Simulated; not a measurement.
# ZnS (Wurtzite-15R): field gradients as cell or settings change, part 2 of 3

More tests of how the quadrupolar parameters of ZnS (Wurtzite-15R) respond to changes of cell, atoms or settings. The cell is an entry of the Crystallography Open Database (COD). Its positions were relaxed in an earlier run. Planned: z stretched by +2 %, ions relaxed; z stretched by +3 %, ions relaxed; functional LDA at the relaxed positions; functional PBEsol at the relaxed positions.

DFT, PBE, plane-wave PAW, default files, scalar-relativistic, frozen cores, as far as a step names no other. The steps go on from the part before.

### Step 3. Z stretched by +3 %, ions relaxed

The input, input.yaml:

```yaml
crystal:
  lattice:
    - [1.915, 1.1056257655, 16.0954632333]
    - [-1.915, 1.1056257655, 16.0954632333]
    - [0.0, -2.211251531, 16.0954632333]
  atoms:
    - { symbol: Zn, position: [4.52209e-05, 4.52209e-05, 4.52209e-05] }
    - { symbol: Zn, position: [0.7333252767, 0.7333252767, 0.7333252767] }
    - { symbol: Zn, position: [0.4666100814, 0.4666100814, 0.4666100814] }
    - { symbol: Zn, position: [0.8666494483, 0.8666494483, 0.8666494483] }
    - { symbol: Zn, position: [0.600013466, 0.600013466, 0.600013466] }
    - { symbol: S, position: [0.0500671747, 0.0500671747, 0.0500671747] }
    - { symbol: S, position: [0.7832871595, 0.7832871595, 0.7832871595] }
    - { symbol: S, position: [0.5166382548, 0.5166382548, 0.5166382548] }
    - { symbol: S, position: [0.9166693926, 0.9166693926, 0.9166693926] }
    - { symbol: S, position: [0.6500345252, 0.6500345252, 0.6500345252] }
kpoints:
  mp_grid: { grid: [13, 13, 13] }
scf:
  occupations: { method: fermi_dirac, width: 0.02 }
hamiltonian:
  xc: pbe
  pseudopotentials: { kind: paw, frozen_core: stored }
output:
  forces: true
  stress: true
  populations: true
  efg: { quadrupole_moments_barn: { Zn: 0.122, S: -0.0694 } }
  write_density: true
  write_potential: true
  elf: true
  volumetric_format: npy
relax:
  f_tol: 0.02
  max_steps: 60
```

Started as:

```bash
dft run input.yaml --threads 4 --pin off --max-ram 8192MiB --backend cpu --events-out ev --progress --plain --runs-dir out
```

Standard output:

```text
Warning: output.stress: scf.convergence.dr2_threshold = 1e-7 eV (the SCF's general default) is looser than the 1e-9 eV advised for a printed stress (1e-10 eV for each atom of the cell: 10). What an SCF threshold leaves in a stress goes as its square root, and in the free energy as the threshold itself, and one threshold admits the most on a small cell: of the crystals measured, under no hybrid functional and no lock of the moments, on runs that ended without the residual-converged pass, on stresses that held no estimate of that error, the worst erred by over 100 MPa in a component at 1e-7 eV an atom and by under 5 at 1e-10. Every solve of this run answers to scf.convergence.dr2_threshold, and the tensor of one is reported: a single SCF on the reported geometry and on this run's grids (its basis.xc_grid and basis.ecutrho_ratio typed), with scf.convergence.dr2_threshold at 1e-9 eV or tighter, prints it and tightens no other solve. Else set scf.convergence.dr2_threshold to 1e-9 eV or tighter. The threshold is an SCF's pass mark: one that does not reach it within its budget of iterations ends unconverged, or closes short of it on a stop that the run arms, and scf.convergence.dr2_threshold's page says what that costs each kind of run
Warning: RAYON_NUM_THREADS=4 ignored (pool sized by the plan → 4); use --threads N
basis.fft_grid_basis auto: the FFT boxes are laid along the combinations [[1, -1, 0], [0, 1, 0], [0, -1, 1]] of the cell's own vectors, 3.830, 16.247 and 3.830 Å long. The dense box has 27×120×27 points. Along the cell's own vectors, as sized, it would have 120×120×120, 19.75 times as many. Of the 6 symmetry operations that the crystal satisfies within crystal.symmetry.tolerance (time reversal apart; of a slab, those that keep its plane) the dense box along the cell's own vectors carries 6, and the one as laid loses 4 of those. basis.fft_grid_basis: typed keeps the cell's own vectors: state it where this run's energies or levels are differenced outside the engine with another run's, or held beside a run that keeps those vectors. Those combinations have planes normal to reciprocal vector 3, as the cell's own vectors have. Each planar average written beside output.write_density, output.write_potential has a row for each plane of the box: 27. The volumetric files lie along those combinations, not along the cell's own vectors: a cube or XSF file states them, and fields.json those of NumPy files.
Engine: dft, x86_64-unknown-linux-gnu
Pseudopotentials: kind: paw
Pseudopotential: Zn, paw, valence charge 12, recommended cutoff 420 eV (normal), Zn.paw
Pseudopotential: S, paw, valence charge 6, recommended cutoff 420 eV (normal), S.paw
Functional definition: PBE
  parameter kappa = 0.804
  parameter beta = 0.06672455060314922
  exchange = pbe_x(kappa = kappa, mu = beta*pi^2/3)
  correlation = pbe_c(beta = beta)
Crystal: 10 atoms, lattice volume = 204.471 Å³
Basis set: ecut = 420 eV, 3983 PW (Γ), FFT grids on a1−a2, a2, −a2+a3, exchange–correlation on 54×240×54 points (8 copies of the dense FFT grid, shifted against one another)
Bands: 55, of which v1, the nominal top of the filled ones, is band 45 counted from 1 (44 counted from 0)
Symmetry: 6 space group operations
Space group: R3m (ITA 160), of the structure as read, at distance tolerance 5.9e-5 Å
k-points: 231 of 2197 (time reversal used)
Non-local potential: Zn, projectors of the file, l = 0: 2, l = 1: 2, l = 2: 3, l = 3: 1
Non-local potential: S, projectors of the file, l = 0: 2, l = 1: 2, l = 2: 2
PAW form: soft (Blöchl's): semilocal exchange-correlation on the pseudo side does not see the compensation charge
PAW one-centre angular grid: Zn, 590 points (default); XC on 64 Gauss nodes
PAW one-centre angular grid: S, 110 points (default); XC on 64 Gauss nodes
Initial density: superposition of atomic densities (neutral atoms: chi_scale 0, normalization atom), corrected by the library's trained network
Initial wavefunctions: pseudopotential atomic-orbital guess
Functional: x = pbe(κ = 0.804, μ = 0.2195149727645171), c = pbe(β = 0.06672455060314922)
SCF iter   1: F=—  HF=-21113.604788 eV  |F-HF|=—  |Δ(HF+E_count)|=         —  Δρ=6.02e-4  dr2=1.39e-3  ethr=1.77e-3  ⟨swp⟩=9.3  Hψ=56094  notcnv=0  defer=30
preconditioner: auto → Resta (q_TF=auto, 2.380 Å⁻¹)  ε∞=6.5  [insulator: Δε(μ)=1.952 eV  Ē_g=10.467 eV  σ=0.020 eV  W_gap=1.00  n_scr=60 (ndim 8)  ℏωp=24.6 eV  f_vac=0.040  D(μ)=0.00/eV (n_scr^D=0)  ε∞_Penn≈6.5]
SCF iter   2: F=—  HF=-21113.606572 eV  |F-HF|=—  |Δ(HF+E_count)|=   1.78e-3  Δρ=4.37e-4  dr2=4.59e-4  ethr=1.54e-6  ⟨swp⟩=3.1  Hψ=30628  notcnv=0  defer=686
SCF iter   3: F=—  HF=-21113.606788 eV  |F-HF|=—  |Δ(HF+E_count)|=   2.17e-4  Δρ=3.14e-4  dr2=1.15e-4  ethr=5.10e-7  ⟨swp⟩=2.0  Hψ=21210  notcnv=0  defer=686
SCF iter   4: F=—  HF=-21113.606723 eV  |F-HF|=—  |Δ(HF+E_count)|=   6.52e-5  Δρ=7.37e-5  dr2=1.11e-5  ethr=1.28e-7  ⟨swp⟩=2.0  Hψ=21026  notcnv=0  defer=686
iter 5 did not close the SCF: its close was put off for the readings that it lacked (scf_convergence_deferred on its scf_iter line)
SCF iter   5: F=-21113.606727 eV  HF=-21113.606725 eV  |F-HF|=1.55e-6  |Δ(HF+E_count)|=   2.15e-6  Δρ=3.10e-5  dr2=3.29e-6  ethr=1.23e-8  ⟨swp⟩=2.0  Hψ=15250  notcnv=0  defer=686
SCF iter   6: F=-21113.606728 eV  HF=-21113.606728 eV  |F-HF|=2.25e-7  |Δ(HF+E_count)|=   2.28e-6  Δρ=1.18e-5  dr2=4.45e-7  ethr=3.66e-9  ⟨swp⟩=6.7  Hψ=87260  notcnv=0
SCF 1 converged in 6 iterations: F = -21113.606728 eV  dr2 = 4.45e-7
relax step   1: F+E_penalty+E_count = -21113.60672786 eV  Δ(F+E_penalty+E_count) = +0.000e0 eV  max|allowed force component| = 1.315e-1 eV/Å  Δτ_max = 0.0000 Å  (6 SCF iters, dr2 threshold 1.00e-5 eV, accepted)
Initial density: handed on by an earlier stage of this run
Initial wavefunctions: those handed on with the density
iter 1 solved again at ethr=2.09e-7 eV; its pass at ethr=3.10e-3 eV (dr2=1.88e-4 eV) is discarded
SCF iter   1: F=—  HF=-21113.611087 eV  |F-HF|=—  |Δ(HF+E_count)|=         —  Δρ=4.19e-4  dr2=1.97e-4  ethr=2.09e-7  ⟨swp⟩=3.0  Hψ=43250  notcnv=0  defer=917
preconditioner: auto → Resta (q_TF=auto, 2.380 Å⁻¹)  ε∞=6.5  [insulator: Δε(μ)=1.950 eV  Ē_g=10.464 eV  σ=0.020 eV  W_gap=1.00  n_scr=60 (ndim 8)  ℏωp=24.6 eV  f_vac=0.039  D(μ)=0.00/eV (n_scr^D=0)  ε∞_Penn≈6.5]
SCF iter   2: F=—  HF=-21113.611173 eV  |F-HF|=—  |Δ(HF+E_count)|=   8.64e-5  Δρ=2.12e-4  dr2=5.41e-5  ethr=2.09e-7  ⟨swp⟩=2.0  Hψ=19799  notcnv=0  defer=917
SCF iter   3: F=—  HF=-21113.611166 eV  |F-HF|=—  |Δ(HF+E_count)|=   7.80e-6  Δρ=3.61e-5  dr2=2.60e-6  ethr=6.01e-8  ⟨swp⟩=2.2  Hψ=20207  notcnv=0  defer=917
SCF iter   4: F=—  HF=-21113.611167 eV  |F-HF|=—  |Δ(HF+E_count)|=   1.28e-6  Δρ=3.78e-5  dr2=1.78e-6  ethr=1.20e-9  ⟨swp⟩=9.0  Hψ=107610  notcnv=0
SCF iter   5: F=-21113.611166 eV  HF=-21113.611166 eV  |F-HF|=4.53e-8  |Δ(HF+E_count)|=   9.21e-7  Δρ=4.29e-6  dr2=4.12e-8  ethr=1.20e-9  ⟨swp⟩=6.4  Hψ=87600  notcnv=0
SCF 2 converged in 5 iterations: F = -21113.611166 eV  dr2 = 4.12e-8
relax step   2: F+E_penalty+E_count = -21113.61116597 eV  Δ(F+E_penalty+E_count) = -4.438e-3 eV  max|allowed force component| = 9.303e-2 eV/Å  Δτ_max = 0.0044 Å  (5 SCF iters, dr2 threshold 1.08e-6 eV, accepted)
SCF iter   1: F=—  HF=-21113.615760 eV  |F-HF|=—  |Δ(HF+E_count)|=         —  Δρ=1.06e-3  dr2=1.26e-3  ethr=1.39e-5  ⟨swp⟩=3.5  Hψ=30106  notcnv=0  defer=907
preconditioner: auto → Resta (q_TF=auto, 2.380 Å⁻¹)  ε∞=6.5  [insulator: Δε(μ)=1.933 eV  Ē_g=10.464 eV  σ=0.020 eV  W_gap=1.00  n_scr=60 (ndim 8)  ℏωp=24.6 eV  f_vac=0.039  D(μ)=0.00/eV (n_scr^D=0)  ε∞_Penn≈6.5]
SCF iter   2: F=—  HF=-21113.615439 eV  |F-HF|=—  |Δ(HF+E_count)|=   3.21e-4  Δρ=5.37e-4  dr2=3.50e-4  ethr=1.40e-6  ⟨swp⟩=2.0  Hψ=23140  notcnv=0  defer=907
SCF iter   3: F=—  HF=-21113.615583 eV  |F-HF|=—  |Δ(HF+E_count)|=   1.45e-4  Δρ=8.28e-5  dr2=1.46e-5  ethr=3.89e-7  ⟨swp⟩=2.1  Hψ=19672  notcnv=0  defer=907
SCF iter   4: F=—  HF=-21113.615593 eV  |F-HF|=—  |Δ(HF+E_count)|=   9.13e-6  Δρ=9.71e-5  dr2=1.10e-5  ethr=1.62e-8  ⟨swp⟩=2.0  Hψ=21038  notcnv=0  defer=907
SCF iter   5: F=-21113.615586 eV  HF=-21113.615586 eV  |F-HF|=2.02e-7  |Δ(HF+E_count)|=   6.66e-6  Δρ=1.21e-5  dr2=2.97e-7  ethr=6.01e-10  ⟨swp⟩=7.0  Hψ=94271  notcnv=0
SCF 3 converged in 5 iterations: F = -21113.615586 eV  dr2 = 2.97e-7
relax step   3: F+E_penalty+E_count = -21113.61558606 eV  Δ(F+E_penalty+E_count) = -4.420e-3 eV  max|allowed force component| = 1.609e-2 eV/Å  Δτ_max = 0.0114 Å  (5 SCF iters, dr2 threshold 5.41e-7 eV, accepted)
iter 1 solved again at ethr=3.32e-10 eV; its pass at ethr=3.10e-3 eV (dr2=2.99e-7 eV) is discarded
SCF iter   1: F=—  HF=-21113.615467 eV  |F-HF|=—  |Δ(HF+E_count)|=         —  Δρ=1.23e-5  dr2=2.98e-7  ethr=3.32e-10  ⟨swp⟩=1.0  Hψ=31428  notcnv=0  defer=907
SCF iter   2: F=—  HF=-21113.615586 eV  |F-HF|=—  |Δ(HF+E_count)|=   1.19e-4  Δρ=7.67e-6  dr2=1.41e-7  ethr=3.31e-10  ⟨swp⟩=2.0  Hψ=19418  notcnv=0  defer=907
SCF iter   3: F=-21113.615586 eV  HF=-21113.615586 eV  |F-HF|=6.17e-8  |Δ(HF+E_count)|=   9.84e-8  Δρ=4.98e-6  dr2=6.28e-8  ethr=1.11e-10  ⟨swp⟩=7.0  Hψ=74826  notcnv=0
SCF 4 converged in 3 iterations: F = -21113.615586 eV  dr2 = 6.28e-8
relax step   4: F+E_penalty+E_count = -21113.61558617 eV  Δ(F+E_penalty+E_count) = -1.101e-7 eV  max|allowed force component| = 1.611e-2 eV/Å  Δτ_max = 0.0000 Å  (3 SCF iters, accepted)
NSCF: frozen V_eff on 231 k-points
the band table was solved once a step of the walk had ended and its energy, with any forces and stress, was formed, with the checks that follow a solve (57947 applications of the Hamiltonian). They found nothing against the state; the energy, forces and stress were not computed again (output.eigenvalues in the input reference)
SCF converged after 3 iterations
Free energy (F): -21113.615586 eV
Harris-Foulkes:  -21113.615586 eV  (|F-HF|=6.17e-8)
Internal energy: -21113.615586 eV  (E = F + TS)
E sigma→0 (E₀):  -21113.615586 eV
Fermi energy:    6.374703 eV
--- Per-component energies (eV) ---
  E_band       = -5.013078
  E_kinetic    = 1187.309424
  E_local      = -10330.268031  (includes V_loc(G=0)·N_el)
  E_nonlocal   = 3215.350590
  E_hartree    = 4316.358725
  E_xc         = -1169.524859
  E_vxc        = -694.449560  (∫ρ·V_xc dr)
  E_paw        = -12144.793763  (= ΣΔE_a)
  E_vpaw       = -2015.664473  (= ΣTr[D̂ρ^β])
  E_aug_tail   = -0.001747  (compensation charges beyond the density's cutoff)
  E_ewald      = -6188.045925
  E_smearing   = -0.000000  (= −TS)
  E_closure    = -0.000000  (closes the sum)
  Σ components = -21113.615586   (vs F -21113.615586, Δ=0.00e0)
--- Forces (eV/Å), atoms counted from 1 ---
  atom   1  Zn     0.00000000     0.00000000    -0.00612569
  atom   2  Zn    -0.00000000    -0.00000000    -0.00224079
  atom   3  Zn    -0.00000000    -0.00000000    -0.01040152
  atom   4  Zn     0.00000000     0.00000000    -0.00481449
  atom   5  Zn    -0.00000000    -0.00000000    -0.00607317
  atom   6  S      0.00000000     0.00000000     0.00764610
  atom   7  S      0.00000000     0.00000000    -0.00358970
  atom   8  S     -0.00000000    -0.00000000     0.01611081
  atom   9  S      0.00000000     0.00000000     0.00572518
  atom  10  S     -0.00000000    -0.00000000     0.00375842
  max |Σ_I F_I| component: 4.84e-6 eV/Å
--- Stress (GPa, compression-positive) ---
       -0.114427       0.000000       0.000000
        0.000000      -0.114427      -0.000000
        0.000000      -0.000000      -2.518339
  P = ⅓ Tr σ = -0.9157 GPa (-9.157 kbar)
--- PAW observables at the nuclei: V_zz in 10²¹ V/m², potentials from the cell's mean, atoms counted from 1 ---
  atom   1  Zn V_zz =    +0.285944   η = 0.0000   by run symmetry: allowed   C_q = +0.8435 MHz
            electrostatic potential = -3941.134875 V   contact ρ = none
  atom   2  Zn V_zz =    +0.357866   η = 0.0000   by run symmetry: allowed   C_q = +1.0557 MHz
            electrostatic potential = -3941.134389 V   contact ρ = none
  atom   3  Zn V_zz =    +0.253606   η = 0.0000   by run symmetry: allowed   C_q = +0.7481 MHz
            electrostatic potential = -3941.125442 V   contact ρ = none
  atom   4  Zn V_zz =    +0.304412   η = 0.0000   by run symmetry: allowed   C_q = +0.8980 MHz
            electrostatic potential = -3941.130148 V   contact ρ = none
  atom   5  Zn V_zz =    +0.301567   η = 0.0000   by run symmetry: allowed   C_q = +0.8896 MHz
            electrostatic potential = -3941.132785 V   contact ρ = none
  atom   6  S  V_zz =    +0.991966   η = 0.0000   by run symmetry: allowed   C_q = -1.6646 MHz
            electrostatic potential = -1632.556343 V   contact ρ = none
  atom   7  S  V_zz =    +0.934004   η = 0.0000   by run symmetry: allowed   C_q = -1.5673 MHz
            electrostatic potential = -1632.544078 V   contact ρ = none
  atom   8  S  V_zz =    +1.047318   η = 0.0000   by run symmetry: allowed   C_q = -1.7575 MHz
            electrostatic potential = -1632.554718 V   contact ρ = none
  atom   9  S  V_zz =    +1.067457   η = 0.0000   by run symmetry: allowed   C_q = -1.7913 MHz
            electrostatic potential = -1632.555233 V   contact ρ = none
  atom  10  S  V_zz =    +1.066486   η = 0.0000   by run symmetry: allowed   C_q = -1.7897 MHz
            electrostatic potential = -1632.557239 V   contact ρ = none
--- Band table (eV; the first three rows and the last of 231) ---
  k-point 0: bands = ["-7.5718", "-7.3183", "-7.3158", "-6.8441", "-6.8391", "-0.8728", "-0.8558", "-0.8523", "-0.8523", "-0.8512", "-0.8273", "-0.8273", "-0.8205", "-0.8205", "-0.7797", "-0.7797", "-0.7750", "-0.7750", "-0.5468", "-0.5440", "-0.4353", "-0.4353", "-0.4205", "-0.4205", "-0.4091", "-0.4091", "-0.3870", "-0.3870", "-0.3788", "-0.3788", "0.8133", "0.8174", "3.1201", "3.1273", "4.6676", "4.6676", "4.6709", "4.6709", "5.0940", "5.0940", "5.0990", "5.0990", "5.2006", "5.3867", "5.3867", "7.3200", "8.6536", "8.7233", "8.7383", "8.8097", "11.5689", "11.6082", "11.6645", "11.7855", "11.7855"]
  k-point 1: bands = ["-7.5329", "-7.2940", "-7.2707", "-6.8256", "-6.8076", "-0.8669", "-0.8599", "-0.8541", "-0.8496", "-0.8448", "-0.8188", "-0.8182", "-0.8126", "-0.8119", "-0.7773", "-0.7713", "-0.7693", "-0.7646", "-0.5629", "-0.5330", "-0.4395", "-0.4361", "-0.4233", "-0.4208", "-0.4090", "-0.4086", "-0.3857", "-0.3774", "-0.3761", "-0.3668", "0.8059", "0.8963", "3.0271", "3.1574", "4.3360", "4.3844", "4.5726", "4.5908", "4.8073", "4.8914", "4.9727", "5.0144", "5.0464", "5.1666", "5.3375", "7.6862", "8.9442", "8.9930", "9.0195", "9.0737", "11.2979", "11.3680", "11.5874", "11.7849", "11.8940"]
  k-point 2: bands = ["-7.4210", "-7.2046", "-7.1615", "-6.7627", "-6.7309", "-0.8714", "-0.8555", "-0.8496", "-0.8411", "-0.8249", "-0.7984", "-0.7956", "-0.7934", "-0.7884", "-0.7637", "-0.7555", "-0.7400", "-0.7353", "-0.5762", "-0.5250", "-0.4487", "-0.4362", "-0.4301", "-0.4201", "-0.4086", "-0.4069", "-0.3819", "-0.3736", "-0.3523", "-0.3329", "0.8655", "1.0326", "2.8171", "3.0423", "3.6209", "3.7322", "4.1716", "4.3099", "4.3411", "4.3707", "4.4612", "4.8266", "4.8800", "5.0309", "5.1993", "8.3207", "9.3609", "9.4756", "9.5243", "9.6175", "10.9265", "11.0934", "11.2800", "11.7352", "12.0868"]
  k-point 230: bands = ["-7.4704", "-7.4618", "-7.0423", "-7.0290", "-6.7272", "-0.8727", "-0.8670", "-0.8442", "-0.8422", "-0.8358", "-0.8300", "-0.8056", "-0.8007", "-0.7928", "-0.7865", "-0.7662", "-0.7605", "-0.7577", "-0.7531", "-0.4391", "-0.4354", "-0.4280", "-0.4242", "-0.4059", "-0.4028", "-0.3944", "-0.3907", "-0.3899", "-0.3756", "-0.2324", "0.2762", "1.8491", "1.9080", "4.2454", "4.2920", "4.3343", "4.5108", "4.5523", "4.5930", "4.7433", "4.8101", "5.0873", "5.1049", "5.2256", "5.2720", "8.2205", "8.2861", "8.9200", "9.1033", "9.1881", "11.3714", "11.4373", "11.8112", "11.8373", "11.8906"]
--- Relaxed structure (4 steps of the walk, 4 accepted, 0 SCFs on fresh bases) ---
  F+E_penalty+E_count = -21113.61558617 eV   max|allowed force component| = 1.611e-2 eV/Å
  atoms:
    - { symbol: Zn, position: [0.00034196709164754306, 0.0003419670916475428, 0.00034196709164754246] }
    - { symbol: Zn, position: [0.733642070755762, 0.733642070755762, 0.7336420707557619] }
    - { symbol: Zn, position: [0.46692185896011357, 0.46692185896011357, 0.46692185896011346] }
    - { symbol: Zn, position: [0.8669355027970663, 0.8669355027970663, 0.8669355027970663] }
    - { symbol: Zn, position: [0.6003082418398163, 0.6003082418398163, 0.6003082418398165] }
    - { symbol: S, position: [0.049765326635954746, 0.049765326635954746, 0.04976532663595474] }
    - { symbol: S, position: [0.7830042311261097, 0.7830042311261097, 0.7830042311261095] }
    - { symbol: S, position: [0.5163238516275634, 0.5163238516275634, 0.5163238516275634] }
    - { symbol: S, position: [0.9163620343644714, 0.9163620343644714, 0.9163620343644712] }
    - { symbol: S, position: [0.649734914901495, 0.649734914901495, 0.649734914901495] }
--- Löwdin populations: 10 sites ---
  site symbol       q [e]
     0     Zn     10.7296
     1     Zn     10.7296
     2     Zn     10.7310
     3     Zn     10.7295
     4     Zn     10.7295
     5      S      7.0766
     6      S      7.0765
     7      S      7.0786
     8      S      7.0779
     9      S      7.0782
  spilling = 0.010700 (of n_electrons = 90.000000)
```

Wall time 2.6 min (4 threads of Intel Xeon Platinum 8488C (Sapphire Rapids), shared host); peak memory 2.3 GiB.

Step by step:

```csv
step,energy change (eV),largest force component (eV/Å)
1,0.0000,0.132
2,-0.0044,0.093
3,-0.0089,0.016
4,-0.0089,0.016
```

Largest displacement: 0.015 Å (atom 2 and its like, Zn); mean 0.015 Å.

The run ends with gap on the mesh 1.93 eV, largest force 0.016 eV/Å, pressure -0.9 GPa.

Beside the values of step 2 (V_zz in 10²¹ V/m²):

```csv
site,atoms,"V_zz, step 2","V_zz, step 3","η, step 2","η, step 3"
Zn1,1,0.18,0.29,0.00,0.00
Zn2,2,0.26,0.36,0.00,0.00
Zn3,3,0.17,0.25,0.00,0.00
Zn4,4,0.20,0.30,0.00,0.00
Zn4,5,0.20,0.30,0.00,0.00
S6,6,0.68,0.99,0.00,0.00
S7,7,0.62,0.93,0.00,0.00
S8,8,0.75,1.05,0.00,0.00
S9,"9, 10",0.76,1.07,0.00,0.00
```

The sizes of the gradients above 0.15 moved by 47 % in the median, 55 % at the site that moves most (small gradients counted from 0.15; Zn1, 0.18 to 0.29). With rigid cores the core electrons don't respond to the crystal's field.

Axes a, b and c in the maps are those of this run's conventional cell (a, b, c = 3.830, 3.830, 48.286 Å).

Density in a lattice plane of the grid's cell (edges 3.83 and 48.29 Å, at 0.000 of the third edge), which holds Zn and S.

Ten even steps from '0' (0.01 e/Å³) to '9' (45.88 e/Å³):
```
000000
000000
000000
000000
000000
000000
000000
900000
000000
000000
000000
000000
000000
000000
000000
000000
000000
000000
000000
900000
```
Columns run along the first of these edges and rows up along the second, over one cell in 6 and 20 even steps from the bottom left corner. Atoms in the plane (fractional): Zn at (0.00, 0.00), Zn at (1.00, 0.73), Zn at (0.00, 0.47), Zn at (1.00, 0.87), Zn at (0.00, 0.60), S at (0.00, 0.05), S at (1.00, 0.78), S at (0.00, 0.52), S at (1.00, 0.92), S at (0.00, 0.65).

ELF in the same plane.

Values, 12 rows by 6 columns:
```
0.00 0.79 0.59 0.13 0.59 0.79
0.05 0.08 0.35 0.53 0.35 0.08
0.15 0.17 0.10 0.05 0.10 0.17
0.78 0.79 0.30 0.16 0.30 0.79
0.18 0.18 0.59 0.73 0.59 0.18
0.89 0.81 0.35 0.03 0.35 0.81
0.01 0.03 0.10 0.14 0.10 0.03
0.02 0.10 0.28 0.30 0.28 0.10
0.02 0.13 0.60 0.76 0.60 0.13
0.01 0.05 0.35 0.54 0.35 0.05
0.18 0.11 0.10 0.14 0.10 0.11
0.00 0.09 0.29 0.55 0.29 0.09
```
Columns run along the first of these edges and rows up along the second, over one cell in 6 and 12 even steps from the bottom left corner. Atoms in the plane (fractional): Zn at (0.00, 0.00), Zn at (1.00, 0.73), Zn at (0.00, 0.47), Zn at (1.00, 0.87), Zn at (0.00, 0.60), S at (0.00, 0.05), S at (1.00, 0.78), S at (0.00, 0.52), S at (1.00, 0.92), S at (0.00, 0.65).

Both are smooth fields of the valence electrons: close to the nuclei they are not physical.

The highest ELF values outside the cores: 0.90 on the S–Zn line, 0.9 Å from S; 0.89 in the shell around S, 0.7 Å from S.

(Part 2 of 3 ends here.)
